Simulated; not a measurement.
# CuSn (Sorosite) (P6_3/mmc): reference runs

Aim: a first look at CuSn (Sorosite) with PBEsol, on the cell as given and on a disturbed one, then over a range of volumes.

Program: an electronic-structure code. These are calculated values, not measurements. Logs are shortened: lines on timing, memory, paths and dates and some standing lists are left out, and cuts for length are marked.

## (1) The crystal as given

It takes space group P6_3/mmc (No. 194, hexagonal). The conventional cell has a = 4.190 Å, b = 4.190 Å, c = 5.086 Å, α = 90.00°, β = 90.00°, γ = 120.00°. Sn (site symmetry -6m2) is surrounded by 6 Cu at 2.73 Å. Cu (site symmetry -3m) is surrounded by 2 Cu at 2.54 Å and 6 Sn at 2.73 Å.

## (2) Single point, PBEsol

The input, input.yaml:

```yaml
crystal:
  lattice:
    - [4.19, 0.0, 0.0]
    - [-2.095, 3.6286464419, 0.0]
    - [0.0, 0.0, 5.086]
  atoms:
    - { symbol: Sn, position: [0.6666666667, 0.3333333333, 0.75] }
    - { symbol: Sn, position: [0.3333333333, 0.6666666667, 0.25] }
    - { symbol: Cu, position: [0.0, 0.0, 0.5] }
    - { symbol: Cu, position: [0.0, 0.0, 0.0] }
hamiltonian:
  xc: pbesol
  pseudopotentials: { kind: paw }
kpoints:
  mp_grid: { grid: [7, 7, 5] }
scf:
  occupations: { method: fermi_dirac, width: 0.05 }
output:
  forces: true
  stress: true
  eigenvalues: true
```

Potentials or basis: built-in PAW.

Started as:

```
$ dft run input.yaml --threads 2 --pin off --max-ram 5632MiB --backend cpu --events-out ev --progress --plain --runs-dir out
```

Output:

```text
Warning: RAYON_NUM_THREADS=2 ignored (pool sized by the plan → 2); use --threads N
Engine: dft, x86_64-unknown-linux-gnu
Pseudopotentials: kind: paw
Pseudopotential: Sn, paw, valence charge 14, recommended cutoff 420 eV (normal), Sn.paw
Pseudopotential: Cu, paw, valence charge 19, recommended cutoff 420 eV (normal), Cu.paw
Functional definition: PBEsol
  exchange = pbesol_x
  correlation = pbesol_c
Crystal: 4 atoms, lattice volume = 77.328 Å³
Basis set: ecut = 420 eV, 1487 PW (Γ), exchange–correlation on 60×60×72 points (8 copies of the dense FFT grid, shifted against one another)
Bands: 40, of which v1, the nominal top of the filled ones, is band 33 counted from 1 (32 counted from 0)
Symmetry: 24 space group operations
Space group: P63/mmc (ITA 194), of the structure as read, at distance tolerance 4.3e-5 Å
k-points: 24 of 245
Non-local potential: Sn, projectors of the file, l = 0: 2, l = 1: 2, l = 2: 2, l = 3: 2
Non-local potential: Cu, projectors of the file, l = 0: 3, l = 1: 2, l = 2: 3, l = 3: 1
PAW form: soft (Blöchl's): semilocal exchange-correlation on the pseudo side does not see the compensation charge
PAW frozen core: Sn, regenerated for the run's functional, and the local potential with it (the file was generated under x = pbe(κ = 0.804, μ = 0.2195149727645171), c = pbe(β = 0.06672455060314922))
PAW frozen core: Cu, regenerated for the run's functional, and the local potential with it (the file was generated under x = pbe(κ = 0.804, μ = 0.2195149727645171), c = pbe(β = 0.06672455060314922))
PAW one-centre angular grid: Sn, 590 points (default); XC on 64 Gauss nodes
PAW one-centre angular grid: Cu, 590 points (default); XC on 64 Gauss nodes
Initial density: superposition of atomic densities (neutral atoms: chi_scale 0, normalization atom), corrected by the library's trained network
Initial wavefunctions: pseudopotential atomic-orbital guess
Functional: x = pbesol(κ = 0.804, μ = 0.12345679012345678), c = pbesol(β = 0.046)
SCF iter   1: F=—  HF=-25077.269930 eV  |F-HF|=—  |Δ(HF+E_count)|=         —  Δρ=1.07e-2  dr2=5.23e-2  ethr=1.77e-3  ⟨swp⟩=6.6  Hψ=3859  notcnv=0  defer=6
preconditioner: auto → LDOS  [metal: Δε(μ)=0.103 eV  Ē_g=15.143 eV  σ=0.050 eV  W_gap=0.41  n_scr=22 (ndim 8)  ℏωp=29.9 eV  f_vac=0.014  D(μ)=1.27/eV (n_scr^D=2)  β→1.0]
SCF iter   2: F=—  HF=-25077.308075 eV  |F-HF|=—  |Δ(HF+E_count)|=   3.81e-2  Δρ=2.15e-2  dr2=2.01e-1  ethr=7.92e-5  ⟨swp⟩=2.0  Hψ=2068  notcnv=0  defer=44
SCF iter   3: F=—  HF=-25077.260264 eV  |F-HF|=—  |Δ(HF+E_count)|=   4.78e-2  Δρ=2.92e-3  dr2=4.01e-3  ethr=7.92e-5  ⟨swp⟩=2.0  Hψ=1832  notcnv=0  defer=44
SCF iter   4: F=—  HF=-25077.259428 eV  |F-HF|=—  |Δ(HF+E_count)|=   8.37e-4  Δρ=5.31e-4  dr2=1.26e-4  ethr=6.07e-6  ⟨swp⟩=2.0  Hψ=1381  notcnv=0  defer=44
SCF iter   5: F=—  HF=-25077.259395 eV  |F-HF|=—  |Δ(HF+E_count)|=   3.29e-5  Δρ=2.71e-5  dr2=2.78e-7  ethr=1.91e-7  ⟨swp⟩=2.9  Hψ=1649  notcnv=0  defer=44
SCF iter   6: F=—  HF=-25077.259400 eV  |F-HF|=—  |Δ(HF+E_count)|=   5.00e-6  Δρ=5.73e-6  dr2=1.73e-8  ethr=1.52e-10  ⟨swp⟩=9.2  Hψ=4494  notcnv=0
SCF iter   7: F=-25077.259400 eV  HF=-25077.259400 eV  |F-HF|=2.91e-10  |Δ(HF+E_count)|=  7.86e-10  Δρ=6.37e-7  dr2=2.79e-10  ethr=2.62e-11  ⟨swp⟩=1.7  Hψ=2731  notcnv=0
SCF 1 converged in 7 iterations: F = -25077.259400 eV  dr2 = 2.79e-10
SCF converged after 7 iterations
Free energy (F): -25077.259400 eV
Harris-Foulkes:  -25077.259400 eV  (|F-HF|=2.91e-10)
Internal energy: -25077.248421 eV  (E = F + TS)
E sigma→0 (E₀):  -25077.253910 eV
Entropy (-TS):   -0.010979 eV (-2.745 meV/atom)
Fermi energy:    12.442881 eV
--- Per-component energies (eV) ---
  E_band       = -1005.449220
  E_kinetic    = 974.252217
  E_local      = -11807.061315  (includes V_loc(G=0)·N_el)
  E_nonlocal   = 723.623079
  E_hartree    = 5570.953244
  E_xc         = -935.657868
  E_vxc        = -423.687444  (∫ρ·V_xc dr)
  E_paw        = -11386.425005  (= ΣΔE_a)
  E_vpaw       = -1614.481194  (= ΣTr[D̂ρ^β])
  E_aug_tail   = 0.000554  (compensation charges beyond the density's cutoff)
  E_ewald      = -8217.915411
  E_core_change = 0.982084  (= ΣΔE_core)
  E_smearing   = -0.010979  (= −TS)
  E_closure    = -0.000000  (closes the sum)
  Σ components = -25077.259400   (vs F -25077.259400, Δ=0.00e0)
--- Forces (eV/Å), atoms counted from 1 ---
  atom   1  Sn     0.00000000     0.00000000    -0.00000000
  atom   2  Sn     0.00000000    -0.00000000     0.00000000
  atom   3  Cu    -0.00000000     0.00000000     0.00000000
  atom   4  Cu     0.00000000     0.00000000    -0.00000000
  max |Σ_I F_I| component: 6.94e-18 eV/Å
--- Stress (GPa, compression-positive) ---
       -4.592038       0.000000       0.000000
       -0.000000      -4.592038       0.000000
        0.000000       0.000000      -3.991515
  P = ⅓ Tr σ = -4.3919 GPa (-43.919 kbar)
--- Band table (eV; the first three rows and the last of 24) ---
  k-point 0: bands = ["-100.2091", "-100.2041", "-57.7473", "-57.7473", "-57.7421", "-57.7421", "-57.7308", "-57.6707", "-8.7825", "-8.7825", "-8.7548", "-8.7194", "-8.7194", "-8.7141", "-8.7141", "-8.7076", "-8.6846", "-8.6846", "1.7202", "6.8573", "7.6642", "8.3746", "8.4057", "8.4057", "8.9615", "8.9615", "9.3564", "9.3564", "9.8739", "9.8739", "11.2874", "13.6568", "13.6568", "14.7946", "14.7946", "15.8695", "16.2353", "18.2215", "19.7225", "19.7225"]
  k-point 1: bands = ["-100.2086", "-100.2046", "-57.7468", "-57.7468", "-57.7426", "-57.7426", "-57.7251", "-57.6765", "-8.7820", "-8.7820", "-8.7496", "-8.7300", "-8.7300", "-8.7114", "-8.7102", "-8.7102", "-8.6788", "-8.6788", "1.9576", "5.3740", "8.4944", "8.4944", "8.5113", "8.8835", "9.0257", "9.0257", "9.2773", "9.2773", "9.7319", "9.7319", "11.6708", "13.9290", "13.9290", "14.8548", "14.8548", "16.1860", "16.2131", "17.4378", "18.9221", "18.9221"]
  k-point 2: bands = ["-100.2074", "-100.2059", "-57.7455", "-57.7455", "-57.7439", "-57.7439", "-57.7101", "-57.6915", "-8.7743", "-8.7743", "-8.7553", "-8.7553", "-8.7367", "-8.7221", "-8.6923", "-8.6923", "-8.6794", "-8.6794", "2.6649", "3.8227", "8.7357", "8.7357", "8.8611", "9.0441", "9.0441", "9.2003", "9.2005", "9.2005", "9.4511", "9.4511", "13.2414", "14.5184", "14.5184", "14.8875", "14.8875", "15.1773", "16.9166", "16.9921", "18.0330", "18.0330"]
  k-point 23: bands = ["-100.2074", "-100.2059", "-57.7456", "-57.7456", "-57.7439", "-57.7439", "-57.7101", "-57.6915", "-8.7661", "-8.7605", "-8.7571", "-8.7243", "-8.7184", "-8.7085", "-8.7035", "-8.6993", "-8.6936", "-8.6909", "4.9430", "5.3141", "7.5688", "7.9314", "8.2748", "8.7958", "9.0329", "9.1957", "9.2000", "9.3481", "9.3877", "9.4675", "9.8621", "10.0341", "10.4457", "10.7620", "16.7681", "17.6897", "19.3047", "19.3611", "20.0348", "20.2331"]
```

Run time: 5.9 s. Hardware: 2 threads of AMD EPYC, shared host; peak memory 0.43 GiB.

What came out:

* Free energy: -25077.2594 eV
* Pressure: -4.4 GPa
* Band gap on the k mesh: none (metal or under the smearing width)

Caveat: the PAW data sets come from PBE, with cores solved anew for the run's functional, which leaves a small shift of forces and pressure.

## (3) Single point, PBEsol (atoms moved at random, drawn with an rms of 0.05 Å)

The input, input.yaml:

```yaml
crystal:
  lattice:
    - [4.19, 0.0, 0.0]
    - [-2.095, 3.6286464419, 0.0]
    - [0.0, 0.0, 5.086]
  atoms:
    - { symbol: Sn, position: [0.665339, 0.341366, 0.748675] }
    - { symbol: Sn, position: [0.333222, 0.661538, 0.245674] }
    - { symbol: Cu, position: [-0.00662, -0.010301, 0.505835] }
    - { symbol: Cu, position: [0.022572, 0.004141, -0.007394] }
hamiltonian:
  xc: pbesol
  pseudopotentials: { kind: paw }
kpoints:
  mp_grid: { grid: [7, 7, 5] }
scf:
  occupations: { method: fermi_dirac, width: 0.05 }
output:
  forces: true
  stress: true
  eigenvalues: true
```

Potentials or basis: built-in PAW.

Started as:

```
$ dft run input.yaml --threads 2 --pin off --max-ram 5632MiB --backend cpu --events-out ev --progress --plain --runs-dir out
```

It took 42 s on 2 threads of AMD EPYC, shared host; peak memory 0.57 GiB.

It converged, with:

```yaml
Free_energy: -25077.2253 eV
Pressure: -4.1 GPa
Largest_force: 0.459 eV/Å
Band_gap_on_the_k_mesh: none (metal or under the smearing width)
```

Forces on the atoms (eV/Å):
```
Sn   0.268 -0.165 -0.036
Sn   0.100  0.027  0.076
Cu  -0.047  0.167 -0.367
Cu  -0.320 -0.029  0.328
```

Stress tensor (GPa, compression positive):
```
-4.71  0.34 -0.04
 0.34 -3.94 -0.14
-0.04 -0.14 -3.66
```

Levels at points of the mesh, in eV from the Fermi level:
| k point | band 31 | band 32 | band 33 | band 34 | band 35 | band 36 |
| --- | --- | --- | --- | --- | --- | --- |
| (0.00, 0.00, 0.00) | -1.17 | 1.10 | 1.34 | 2.27 | 2.42 | 3.44 |

Caveat: the PAW data sets come from PBE, with cores solved anew for the run's functional, which leaves a small shift of forces and pressure.

## (4) Single point, PBEsol, 18.17 Å³/atom (volume scaled by 0.94)

The input, input.yaml:

```yaml
crystal:
  lattice:
    - [4.1044657955, 0.0, 0.0]
    - [-2.0522328978, 3.5545716479, 0.0]
    - [0.0, 0.0, 4.9821749489]
  atoms:
    - { symbol: Sn, position: [0.6666666667, 0.3333333333, 0.75] }
    - { symbol: Sn, position: [0.3333333333, 0.6666666667, 0.25] }
    - { symbol: Cu, position: [0.0, 0.0, 0.5] }
    - { symbol: Cu, position: [0.0, 0.0, 0.0] }
hamiltonian:
  xc: pbesol
  pseudopotentials: { kind: paw }
kpoints:
  mp_grid: { grid: [7, 7, 5] }
scf:
  occupations: { method: fermi_dirac, width: 0.05 }
output:
  forces: true
  stress: true
  eigenvalues: true
```

Started as:

```
$ dft run input.yaml --threads 2 --pin off --max-ram 5632MiB --backend cpu --events-out ev --progress --plain --runs-dir out
```

It took 5.9 s on 2 threads of AMD EPYC, shared host; peak memory 0.42 GiB.

Results (log left out):

* Free energy: -25077.3180 eV
* Pressure: 0.7 GPa
* Band gap on the k mesh: none (metal or under the smearing width)

Caveat: the PAW data sets come from PBE, with cores solved anew for the run's functional, which leaves a small shift of forces and pressure.

[end of part 1 of 2]
